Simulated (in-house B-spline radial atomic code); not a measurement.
**Rn³²⁺: ionisation energy by several methods**

Aim: the ionisation energy of Rn³²⁺ by several methods, each as the difference of two self-consistent energies (Rn³²⁺ and the next ion, [Kr] 4d10 4f7).

The numbers are computed with in-house B-spline radial atomic code version 1 (Dirac-Coulomb, several functionals; spherical all-electron atom at the radial basis limit), except any that are marked as measured or tabulated.

### 1 The atom as given

- element: radon (Z = 86)
- charge: +32
- electrons: 54
- configuration: [Kr] 4d10 4f8
- nucleus: Fermi, rms radius 5.691 fm

Outer shells as boxes (Hund's rule):

[Kr] 4d10 4f8
```
[Kr] core
4d [↑↓][↑↓][↑↓][↑↓][↑↓]
4f [↑↓][↑ ][↑ ][↑ ][↑ ][↑ ][↑ ]
```

The boxes only draw the filling; these runs are spin-restricted and spherical.

### 2 BLYP

The run's settings:

```ini
Z = 86
electrons = 54.0
configuration = [Kr] 4d10 4f8
hamiltonian = dirac
method = b88,lyp
spin_polarised = False
nucleus = fermi
rms_radius = 5.6915
mass_number = 222
atomic_mass = 222.017576017
speed_of_light = 137.035999084
```

Results of the run (chosen fields of its result record, rounded):

```text
status: converged
scf [iteration, energy, orbital gradient]:
  - [1, -22969.1768132, 4.77]
  - [2, -23072.1061896, 1.93]
  - [3, -23091.0711791, 0.607]
  - [4, -23092.9609631, 0.181]
  - [5, -23093.1048266, 0.0742]
  - [6, -23093.1391662, 0.00325]
  - [7, -23093.1392058, 4.04e-05]
  - [8, -23093.1392058, 1.04e-06]
  - [9, -23093.1392058, 1.77e-08]
energy [hartree]: {"total": -23093.1392058, "kinetic": 27437.3750902, "nuclear": -56637.9751758, "coulomb": 6489.25708177, "xc": -381.796201938}
breit [hartree]: {"gaunt": 32.60455, "retardation": -3.441386, "frequency_dependence": -0.7072022}
qed [hartree]: {"self_energy": 25.47093, "uehling": -5.759319, "wichmann_kroll": 0.2823484}
recoil [hartree]: 0.0338568
total_with_corrections [hartree]: -23044.655431
orbitals [hartree, bohr; first row names the columns]:
  - ["name", "occ", "eps", "<r>", "<r^2>", "<1/r>", "r_max", "density_at_nucleus", "small_component", "breit_shift", "self_energy", "hyperfine_A/g_I (MHz)"]
  - ["1s1/2", 2.0, -3655.5041, 0.015046, 0.00031541, 109.18, 0.0091265, 1369100.0, 0.10892, 14.838, 9.851, 318610000.0]
  - ["2s1/2", 2.0, -698.08542, 0.062521, 0.0046964, 27.242, 0.053654, 219430.0, 0.025352, 2.0053, 1.5684, 47501000.0]
  - ["2p1/2", 2.0, -673.61611, 0.051012, 0.0032759, 27.212, 0.038883, 20083.0, 0.025489, 3.1723, 0.17943, 15586000.0]
  - ["2p3/2", 4.0, -572.46895, 0.060436, 0.0044493, 21.088, 0.047067, "-", 0.02209, 2.0587, 0.2038, 1276700.0]
  - ["3s1/2", 2.0, -201.13082, 0.16217, 0.030229, 9.9962, 0.15091, 51610.0, 0.0086488, 0.47146, 0.37259, 11047000.0]
  - ["3p1/2", 2.0, -189.98595, 0.15282, 0.02731, 9.9097, 0.14017, 5313.9, 0.0086021, 0.70648, 0.056037, 3681200.0]
  - ["3p3/2", 4.0, -166.97575, 0.16969, 0.033441, 8.304, 0.1565, "-", 0.0076204, 0.46488, 0.056253, 301550.0]
  - ["3d3/2", 4.0, -148.80498, 0.14691, 0.0253, 8.2004, 0.12101, "-", 0.0074987, 0.4018, -0.0010278, 158590.0]
  - ["3d5/2", 6.0, -143.98004, 0.15197, 0.026943, 7.8556, 0.12542, "-", 0.0072428, 0.31476, 0.01016, 60436.0]
  - ["4s1/2", 2.0, -75.754574, 0.34626, 0.13522, 4.4095, 0.33292, 14572.0, 0.0032522, 0.13516, 0.10467, 3110400.0]
  - ["4p1/2", 2.0, -70.803442, 0.34425, 0.13466, 4.3149, 0.32885, 1504.2, 0.0031679, 0.19342, 0.015293, 1015900.0]
  - ["4p3/2", 4.0, -64.501385, 0.37459, 0.15898, 3.7723, 0.35896, "-", 0.0028202, 0.12481, 0.015395, 83576.0]
  - ["4d3/2", 4.0, -56.475767, 0.3686, 0.15587, 3.6187, 0.34559, "-", 0.0026467, 0.098984, 2.8476e-05, 41067.0]
  - ["4d5/2", 6.0, -55.238233, 0.37736, 0.16311, 3.5028, 0.35414, "-", 0.0025611, 0.076239, 0.0028525, 15651.0]
  - ["4f5/2", 3.4286, -44.97983, 0.35678, 0.14639, 3.2806, 0.29828, "-", 0.0022728, 0.049158, -0.00060993, 7943.0]
  - ["4f7/2", 4.5714, -44.644919, 0.36067, 0.1494, 3.2387, 0.30177, "-", 0.0022394, 0.037409, 0.00049548, 4256.1]
sum_r [bohr^k]: {"-1": 658.6681, "1": 12.79701, "2": 4.508788}
density_at_nucleus [bohr^-3]: 3363193.0
radius_at_0.001 [bohr]: 1.133
radius_enclosing [bohr]: {"0.5": 0.1998, "0.9": 0.4603, "0.99": 0.6703}
slater [hartree]:
  F0(4d3/2,4d3/2): 2.4352
  F2(4d3/2,4d3/2): 1.2386
  F0(4d3/2,4d5/2): 2.406
  F2(4d3/2,4d5/2): 1.225
  G2(4d3/2,4d5/2): 1.2175
  G4(4d3/2,4d5/2): 0.82546
  F0(4d3/2,4f5/2): 2.4645
  F2(4d3/2,4f5/2): 1.2315
  G1(4d3/2,4f5/2): 1.3227
  G3(4d3/2,4f5/2): 0.89256
  F0(4d3/2,4f7/2): 2.4522
  F2(4d3/2,4f7/2): 1.2303
  G3(4d3/2,4f7/2): 0.89105
  G5(4d3/2,4f7/2): 0.64847
  F0(4d5/2,4d5/2): 2.3781
  F2(4d5/2,4d5/2): 1.2139
  F4(4d5/2,4d5/2): 0.82278
  F0(4d5/2,4f5/2): 2.4331
  F2(4d5/2,4f5/2): 1.2105
  F4(4d5/2,4f5/2): 0.78491
  G1(4d5/2,4f5/2): 1.272
  G3(4d5/2,4f5/2): 0.86351
  G5(4d5/2,4f5/2): 0.63013
  F0(4d5/2,4f7/2): 2.4213
  F2(4d5/2,4f7/2): 1.21
  F4(4d5/2,4f7/2): 0.78628
  G1(4d5/2,4f7/2): 1.2825
  G3(4d5/2,4f7/2): 0.87024
  G5(4d5/2,4f7/2): 0.63497
  F0(4f5/2,4f5/2): 2.5364
  F2(4f5/2,4f5/2): 1.3326
  F4(4f5/2,4f5/2): 0.86677
  F0(4f5/2,4f7/2): 2.5226
  F2(4f5/2,4f7/2): 1.327
  F4(4f5/2,4f7/2): 0.86357
  G2(4f5/2,4f7/2): 1.316
  G4(4f5/2,4f7/2): 0.85674
  G6(4f5/2,4f7/2): 0.62613
  F0(4f7/2,4f7/2): 2.5091
  F2(4f7/2,4f7/2): 1.3219
  F4(4f7/2,4f7/2): 0.86069
  F6(4f7/2,4f7/2): 0.62906
ionisation_energy [hartree]: 45.9087098
ionisation_energy_with_corrections [hartree]: 45.9052691
```

Run time: 1.4 s. Hardware: 1 thread, shared host.

The run also solves the next ion with the same method; the record keeps the difference, ionisation_energy. radius_at_0.001 is where the density falls to 0.001 electrons per bohr³.

Radial density 4πr²n(r) and radial functions P(r) = rR(r):

| r (bohr) | 4πr²n | 4d5/2 | 4f7/2 |
| --- | --- | --- | --- |
| 0.00122 | 21.16 | 0.0000 | 0.0000 |
| 0.00176 | 34.18 | 0.0001 | 0.0000 |
| 0.00254 | 52.95 | 0.0004 | 0.0000 |
| 0.00367 | 77.36 | 0.0010 | 0.0000 |
| 0.00530 | 103.8 | 0.0029 | 0.0000 |
| 0.00766 | 124.0 | 0.0081 | 0.0001 |
| 0.0111 | 128.0 | 0.0219 | 0.0004 |
| 0.0160 | 117.5 | 0.0559 | 0.0014 |
| 0.0231 | 116.0 | 0.1348 | 0.0052 |
| 0.0334 | 143.7 | 0.2996 | 0.0183 |
| 0.0482 | 163.1 | 0.5848 | 0.0591 |
| 0.0696 | 137.5 | 0.9470 | 0.1717 |
| 0.101 | 140.0 | 1.1250 | 0.4372 |
| 0.145 | 147.7 | 0.6631 | 0.9004 |
| 0.210 | 88.89 | -0.5857 | 1.4764 |
| 0.303 | 92.21 | -1.7153 | 1.7637 |
| 0.438 | 62.79 | -1.6240 | 1.4126 |
| 0.633 | 10.53 | -0.6954 | 0.6634 |
| 0.914 | 0.3211 | -0.1152 | 0.1455 |
| 1.32 | 0.001105 | -0.0052 | 0.0105 |

Clear maxima of the radial density (full grid of the record): 0.0092, 0.048, 0.12, 0.30 bohr.

X-ray form factor of the spherical density:

| sinθ/λ (1/Å) | f (electrons) |
| --- | --- |
| 0 | 54.000 |
| 0.1 | 53.669 |
| 0.2 | 52.695 |
| 0.3 | 51.131 |
| 0.4 | 49.058 |
| 0.6 | 43.817 |
| 0.8 | 37.898 |
| 1 | 32.146 |
| 1.4 | 23.126 |
| 1.8 | 17.899 |
| 2.5 | 13.529 |
| 4 | 7.668 |
| 6 | 4.702 |

### 3 BP86

Changes to the settings of step 2:

```diff
@@ -4,3 +4,3 @@
 hamiltonian = dirac
-method = b88,lyp
+method = b88,p86
 spin_polarised = False
```

Main fields:

```text
status: converged
scf [iteration, energy, orbital gradient]:
  - [1, -22970.224249, 4.77]
  - [2, -23073.3775676, 1.93]
  - [3, -23092.1869492, 0.613]
  - [4, -23094.0738173, 0.185]
  - [5, -23094.2204969, 0.0741]
  - [6, -23094.254568, 0.00333]
  - [7, -23094.2546085, 5.12e-05]
  - [8, -23094.2546085, 8.04e-07]
energy [hartree]: {"total": -23094.2546085, "kinetic": 27438.2207843, "nuclear": -56639.2709483, "coulomb": 6489.73108229, "xc": -382.93552682}
breit [hartree]: {"gaunt": 32.60529, "retardation": -3.441398, "frequency_dependence": -0.7072614}
qed [hartree]: {"self_energy": 25.47166, "uehling": -5.759501, "wichmann_kroll": 0.2823569}
recoil [hartree]: 0.03385974
total_with_corrections [hartree]: -23045.7696055
orbitals [hartree, bohr; first row names the columns]:
  - ["name", "occ", "eps", "<r>"]
  - ["1s1/2", 2.0, -3655.5952, 0.015045]
  - ["2s1/2", 2.0, -698.0936, 0.062519]
  - ["2p1/2", 2.0, -673.62589, 0.051011]
  - ["2p3/2", 4.0, -572.47139, 0.060435]
  - ["3s1/2", 2.0, -201.15483, 0.16216]
  - ["3p1/2", 2.0, -190.0068, 0.15281]
  - ["3p3/2", 4.0, -166.99486, 0.16968]
  - ["3d3/2", 4.0, -148.81622, 0.14691]
  - ["3d5/2", 6.0, -143.99189, 0.15197]
  - ["4s1/2", 2.0, -75.786531, 0.34625]
  - ["4p1/2", 2.0, -70.831726, 0.34425]
  - ["4p3/2", 4.0, -64.532488, 0.37451]
  - ["4d3/2", 4.0, -56.499673, 0.36853]
  - ["4d5/2", 6.0, -55.262518, 0.37725]
  - ["4f5/2", 3.4286, -44.998974, 0.35662]
  - ["4f7/2", 4.5714, -44.664034, 0.36049]
sum_r [bohr^k]: {"-1": 658.6832, "1": 12.79432, "2": 4.50566}
ionisation_energy [hartree]: 45.9278781
ionisation_energy_with_corrections [hartree]: 45.9244587
```

Run time: 1.1 s. Hardware: 1 thread, shared host.

### 4 All methods side by side

| method | rung | total energy (hartree) | ΔSCF (eV) | with Breit, QED, recoil (eV) | −ε highest (eV) | corrected ΔSCF less tabulated (eV) |
| --- | --- | --- | --- | --- | --- | --- |
| BLYP | GGA | -23093.1392 | 1249.24 | 1249.15 | 1214.85 (4f7/2) | -0.85 |
| BP86 | GGA | -23094.2546 | 1249.76 | 1249.67 | 1215.37 (4f7/2) | -0.33 |

Tables give 1250 ± 60 eV (tabulated theoretical; NIST Atomic Spectra Database) for the ionisation energy. BP86 misses by -0.33 eV, the least, and BLYP by -0.85 eV (0.068 %), the most. The table's own uncertainty is as large as these misses, so the order means little. Open shells are averaged (over orientations, and over spins where the run is restricted), while tables refer to the lowest levels.

Members of this set that are not shown: 2 used exact exchange with fractional occupations of an open shell, which is unsound here.

Cost against accuracy (CPU time on one thread of a shared host; * marks runs that also wrote radial tables):

| method | CPU time | miss (eV) |
| --- | --- | --- |
| BP86 | 1.1 s | -0.33 |
| BLYP* | 1.4 s | -0.85 |
